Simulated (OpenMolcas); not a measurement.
# Fe⁴⁺ among point charges: CASSCF and CASPT2 levels and susceptibility, part 2 of 2

Aim: the splitting of the states of Fe⁴⁺ in the field of 6 point charges, its lowest levels with spin-orbit coupling and its magnetic susceptibility.

OpenMolcas 26.06; ANO-RCC-VDZP, DKH2, active space 4 electrons in 5 orbitals (3d), orbitals: per spin and parity. Surroundings: 6 point charges of -1.5 e arranged as a trigonal antiprism (D3d), 2.05 Å from the ion, with a polar angle of 53.1° against the regular 54.74°.

## 7. CASPT2: IPEA 0.25, imaginary shift 0.1 (closed shells correlated: 3s 3p)

a.inp reads:

```
>>> COPY JOB001 $Project.JobIph
&CASPT2
Multistate=5 1 2 3 4 5
NoMult
Frozen=2 3
IPEA=0.25
Imaginary=0.1
MaxIter=60
WThr=0.0 0.3 0.05
PrWF=0.5
NoMix
>>> COPY JOB002 $Project.JobIph
&CASPT2
Multistate=45 1 2 3 4 5 6 7 8 9 10 11 12 13 14 15 16 17 18 19 20 21 22
23 24 25 26 27 28 29 30 31 32 33 34 35 36 37 38 39 40 41 42 43 44 45
NoMult
Frozen=2 3
IPEA=0.25
Imaginary=0.1
MaxIter=60
WThr=0.0 0.3 0.05
PrWF=0.5
NoMix
>>> COPY JOB003 $Project.JobIph
&CASPT2
Multistate=50 1 2 3 4 5 6 7 8 9 10 11 12 13 14 15 16 17 18 19 20 21 22
23 24 25 26 27 28 29 30 31 32 33 34 35 36 37 38 39 40 41 42 43 44 45 46
47 48 49 50
NoMult
Frozen=2 3
IPEA=0.25
Imaginary=0.1
MaxIter=60
WThr=0.0 0.3 0.05
PrWF=0.5
NoMix
```

On the command line:

```
$ OMP_NUM_THREADS=1 MOLCAS_MEM=1689 MOLCAS_PROJECT=a pymolcas a.inp > a.log
```

What it wrote:

```text
Orbital specifications:
      -----------------------

      Symmetry species                           1   2
                                                ag  au
      Frozen orbitals                            2   3
      Inactive orbitals                          1   3
      Active orbitals                            5   0
      Secondary orbitals                         7  13
      Deleted orbitals                           0   0
      Number of basis functions                 15  19
Type of calculation                        SS-CASPT2
      Fock operator                              state-specific
      IPEA shift                                 0.25
      Real shift                                 0.00
      Imaginary shift                            0.10
      The input orbitals will be transformed to quasi-canonical
Reference energy:       -1276.7960711698
      E2 (Non-variational):      -0.2303176394
      Shift correction:          -0.0000482133
      E2 (Variational):          -0.2303658527
      Total energy:           -1277.0264370225
      Residual norm:              0.0000002438
      Reference weight:           0.96912
      Contributions to the CASPT2 correlation energy
      Active & Virtual Only:         -0.0249483498
      One Inactive Excited:          -0.1145088672
      Two Inactive Excited:          -0.0908604224
Reference energy:       -1276.7960711620
      E2 (Non-variational):      -0.2303482099
      Shift correction:          -0.0000482388
      E2 (Variational):          -0.2303964487
      Total energy:           -1277.0264676106
      Residual norm:              0.0000002471
      Reference weight:           0.96911
      Contributions to the CASPT2 correlation energy
      Active & Virtual Only:         -0.0249730985
      One Inactive Excited:          -0.1144995301
      Two Inactive Excited:          -0.0908755813
::    CASPT2 Root  1     Total energy:  -1277.02643702
::    CASPT2 Root  2     Total energy:  -1277.02646761
::    CASPT2 Root  3     Total energy:  -1277.02028949
::    CASPT2 Root  4     Total energy:  -1277.01830501
::    CASPT2 Root  5     Total energy:  -1277.01837012
Orbital specifications:
      -----------------------

      Symmetry species                           1   2
                                                ag  au
      Frozen orbitals                            2   3
      Inactive orbitals                          1   3
      Active orbitals                            5   0
      Secondary orbitals                         7  13
      Deleted orbitals                           0   0
      Number of basis functions                 15  19
Type of calculation                        SS-CASPT2
      Fock operator                              state-specific
      IPEA shift                                 0.25
      Real shift                                 0.00
      Imaginary shift                            0.10
      The input orbitals will be transformed to quasi-canonical
Reference energy:       -1276.6759337760
      E2 (Non-variational):      -0.2310120925
      Shift correction:          -0.0000506918
      E2 (Variational):          -0.2310627843
      Total energy:           -1276.9069965603
      Residual norm:              0.0000001038
      Reference weight:           0.96884
      Contributions to the CASPT2 correlation energy
      Active & Virtual Only:         -0.0235638471
      One Inactive Excited:          -0.1217882105
      Two Inactive Excited:          -0.0856600349
Reference energy:       -1276.6759337739
      E2 (Non-variational):      -0.2310087006
      Shift correction:          -0.0000507369
      E2 (Variational):          -0.2310594375
      Total energy:           -1276.9069932115
      Residual norm:              0.0000001040
      Reference weight:           0.96884
      Contributions to the CASPT2 correlation energy
      Active & Virtual Only:         -0.0235762484
      One Inactive Excited:          -0.1217833068
      Two Inactive Excited:          -0.0856491454
::    CASPT2 Root  1     Total energy:  -1276.90699656
::    CASPT2 Root  2     Total energy:  -1276.90699321
::    CASPT2 Root  3     Total energy:  -1276.90600472
::    CASPT2 Root  4     Total energy:  -1276.90501342
::    CASPT2 Root  5     Total energy:  -1276.90527394
::    CASPT2 Root  6     Total energy:  -1276.90222560
::    CASPT2 Root  7     Total energy:  -1276.90217093
::    CASPT2 Root  8     Total energy:  -1276.90193009
::    CASPT2 Root  9     Total energy:  -1276.90232897
::    CASPT2 Root 10     Total energy:  -1276.90183454
::    CASPT2 Root 11     Total energy:  -1276.90198002
::    CASPT2 Root 12     Total energy:  -1276.90216154
::    CASPT2 Root 13     Total energy:  -1276.90227175
::    CASPT2 Root 14     Total energy:  -1276.90073347
::    CASPT2 Root 15     Total energy:  -1276.89787839
::    CASPT2 Root 16     Total energy:  -1276.89508561
::    CASPT2 Root 17     Total energy:  -1276.89529116
::    CASPT2 Root 18     Total energy:  -1276.89492517
::    CASPT2 Root 19     Total energy:  -1276.88757731
::    CASPT2 Root 20     Total energy:  -1276.88704235
::    CASPT2 Root 21     Total energy:  -1276.88711045
::    CASPT2 Root 22     Total energy:  -1276.88384111
::    CASPT2 Root 23     Total energy:  -1276.88020984
::    CASPT2 Root 24     Total energy:  -1276.88023900
::    CASPT2 Root 25     Total energy:  -1276.88024217
::    CASPT2 Root 26     Total energy:  -1276.87963078
::    CASPT2 Root 27     Total energy:  -1276.87943052
::    CASPT2 Root 28     Total energy:  -1276.87441123
::    CASPT2 Root 29     Total energy:  -1276.87419461
::    CASPT2 Root 30     Total energy:  -1276.87408953
Orbital specifications:
      -----------------------

      Symmetry species                           1   2
                                                ag  au
      Frozen orbitals                            2   3
      Inactive orbitals                          1   3
      Active orbitals                            5   0
      Secondary orbitals                         7  13
      Deleted orbitals                           0   0
      Number of basis functions                 15  19
Type of calculation                        SS-CASPT2
      Fock operator                              state-specific
      IPEA shift                                 0.25
      Real shift                                 0.00
      Imaginary shift                            0.10
      The input orbitals will be transformed to quasi-canonical
Reference energy:       -1276.6157561120
      E2 (Non-variational):      -0.2318982107
      Shift correction:          -0.0000504321
      E2 (Variational):          -0.2319486428
      Total energy:           -1276.8477047548
      Residual norm:              0.0000000697
      Reference weight:           0.96876
      Contributions to the CASPT2 correlation energy
      Active & Virtual Only:         -0.0221260620
      One Inactive Excited:          -0.1276060698
      Two Inactive Excited:          -0.0821660789
Reference energy:       -1276.6157561113
      E2 (Non-variational):      -0.2321021960
      Shift correction:          -0.0000505689
      E2 (Variational):          -0.2321527649
      Total energy:           -1276.8479088763
      Residual norm:              0.0000000668
      Reference weight:           0.96871
      Contributions to the CASPT2 correlation energy
      Active & Virtual Only:         -0.0221558041
      One Inactive Excited:          -0.1276554723
      Two Inactive Excited:          -0.0822909196
::    CASPT2 Root  1     Total energy:  -1276.84770475
::    CASPT2 Root  2     Total energy:  -1276.84790888
::    CASPT2 Root  3     Total energy:  -1276.84706249
::    CASPT2 Root  4     Total energy:  -1276.84721773
::    CASPT2 Root  5     Total energy:  -1276.84679918
::    CASPT2 Root  6     Total energy:  -1276.84606210
::    CASPT2 Root  7     Total energy:  -1276.84549128
::    CASPT2 Root  8     Total energy:  -1276.84530851
::    CASPT2 Root  9     Total energy:  -1276.84676867
::    CASPT2 Root 10     Total energy:  -1276.84688198
::    CASPT2 Root 11     Total energy:  -1276.84344896
::    CASPT2 Root 12     Total energy:  -1276.84359778
::    CASPT2 Root 13     Total energy:  -1276.84457935
::    CASPT2 Root 14     Total energy:  -1276.84977051
::    CASPT2 Root 15     Total energy:  -1276.84735359
::    CASPT2 Root 16     Total energy:  -1276.84719619
::    CASPT2 Root 17     Total energy:  -1276.84453646
::    CASPT2 Root 18     Total energy:  -1276.84464222
::    CASPT2 Root 19     Total energy:  -1276.83644249
::    CASPT2 Root 20     Total energy:  -1276.83638432
::    CASPT2 Root 21     Total energy:  -1276.83735988
::    CASPT2 Root 22     Total energy:  -1276.83295498
::    CASPT2 Root 23     Total energy:  -1276.83215069
::    CASPT2 Root 24     Total energy:  -1276.80501024
::    CASPT2 Root 25     Total energy:  -1276.80450525
::    CASPT2 Root 26     Total energy:  -1276.79624279
::    CASPT2 Root 27     Total energy:  -1276.79652068
::    CASPT2 Root 28     Total energy:  -1276.79418555
::    CASPT2 Root 29     Total energy:  -1276.77040038
::    CASPT2 Root 30     Total energy:  -1276.76975185
```

This run took 4.9 s in all on 1 thread of Arm Neoverse V2, shared host.

SS-CASPT2: lowest energy less the reference's lowest, -0.2304 hartree; reference weights 0.957 to 0.969.

Spin-free states, with their symmetry labels:

```csv
state,degeneracy,E (cm-1),free-ion L (%)
5E,2,0,D (100)
5A1,1,1353,D (100)
5E,2,1781,D (100)
3E,2,26218,H (94)
3A2,1,26435,H (93)
3E,2,26624,H (99)
3A2,1,27242,H (88)
3E,2,27267,P (66)
3E,2,27271,H (95)
3A1,1,27329,H (96)
3E,2,27334,H (90)
3A2,1,27592,P (67)
3A2,1,28219,F (97)
3E,2,28809,F (92)
3A1,1,28867,F (94)
3A2,1,30480,F (77)
3E,2,30589,F (74)
3A1,1,31300,G (99)
3E,2,32090,G (94)
3A2,1,32097,G (95)
3E,2,32246,G (98)
3A1,1,33369,G (98)
3E,2,33428,G (97)
1A1,1,38777,G (72)
```

With spin-orbit coupling:

| E (cm-1) | Degeneracy | Label | 2S+1 | g |
| --- | --- | --- | --- | --- |
| 0 | 1 | A1 | 5 |  |
| 53 | 2 | E | 5 | 0.00 0.00 4.74 |
| 180 | 1 | A2 | 5 |  |
| 220 | 2 | E | 5 | 0.00 0.00 1.97 |
| 280 | 2 | E | 5 | 0.00 0.00 3.86 |
| 380 | 1 | A1 | 5 |  |
| 400 | 1 | A2 | 5 |  |
| 1670 | 2 | E | 5 | 0.00 0.00 5.48 |
| 1710 | 1 | A1 | 5 |  |
| 1750 | 2 | E | 5 | 0.00 0.00 1.83 |
| 1830 | 1 | A2 | 5 |  |
| 1920 | 1 | A1 | 5 |  |
| 2100 | 2 | E | 5 | 0.00 0.00 2.35 |
| 2260 | 2 | E | 5 | 0.00 0.00 2.03 |
| 2380 | 1 | A2 | 5 |  |
| 2440 | 1 | A1 | 5 |  |
| 2570 | 2 | E | 5 | 0.00 0.00 11.18 |
| 26160 | 1 | A1 | 3 |  |
| 26260 | 2 | E | 3 | 0.00 0.00 4.43 |
| 26420 | 1 | A1 | 3 |  |
| 26440 | 2 | E | 3 | 0.00 0.00 4.29 |
| 26620 | 1 | A2 | 3 |  |
| 26690 | 2 | E | 3 | 0.00 0.00 0.05 |
| 26830 | 1 | A2 | 3 |  |

Powder χT (cm³ K/mol): 0.06 at 2 K, 0.16 at 5 K, 0.32 at 10 K, 0.64 at 20 K, 1.16 at 50 K, 1.48 at 100 K, 1.69 at 150 K, 1.85 at 200 K, 1.96 at 250 K, 2.05 at 300 K.

## 8. The methods side by side

A. CASSCF
B. SS-CASPT2, IPEA 0.25, imaginary shift 0.1 (closed shells correlated: 3s 3p)

```csv
method,ground state,first state of that spin (cm-1),first gap with spin-orbit (cm-1),χT at 300 K
A,5E,5A1 1105,57.1,1.97
B,5E,5A1 1353,52.5,2.05
```

## 9. Outcome

What follows sums up all 2 parts.

| quantity | value |
| --- | --- |
| method | SS-CASPT2, IPEA 0.25, imaginary shift 0.1 (closed shells correlated: 3s 3p) |
| spin-free ground state | 5E, 2-fold in its orbital part |
| first state of the same spin within the active space | 5A1 at 1350 cm⁻¹ |
| lowest level | 1-fold A1 |
| next level | 52.5 cm⁻¹ |
| χT at 300 K | 2.05 cm³ K/mol |
| effective moment at 300 K | 4.05 μB |

Cost by method:

```csv
method,time of its own steps,time with the reference
A. CASSCF,19 s,19 s
"B. SS-CASPT2, IPEA 0.25, imaginary shift 0.1, +3s 3p",4.9 s,24 s
```

Times are of one thread on a shared host.

In words: The spin-free ground state (5E) comes to 100 % from free-ion D terms and keeps the highest spin of the shell. χT at 300 K is 2.05, against 3.01 cm³ K/mol for the spin alone, so spin-orbit coupling lowers it. An active space of the d shell alone favours high spin; real ions in strong fields can be low spin. CASPT2 does not keep the components of a term degenerate, and the means are used. The field of point charges can differ much from that of real complexes. With metal d orbitals alone active, the gaps between spin states are rough; where two lie within a few thousand cm-1, their order is open. Point charges carry no covalency, so the field is a model and not that of real ligands.
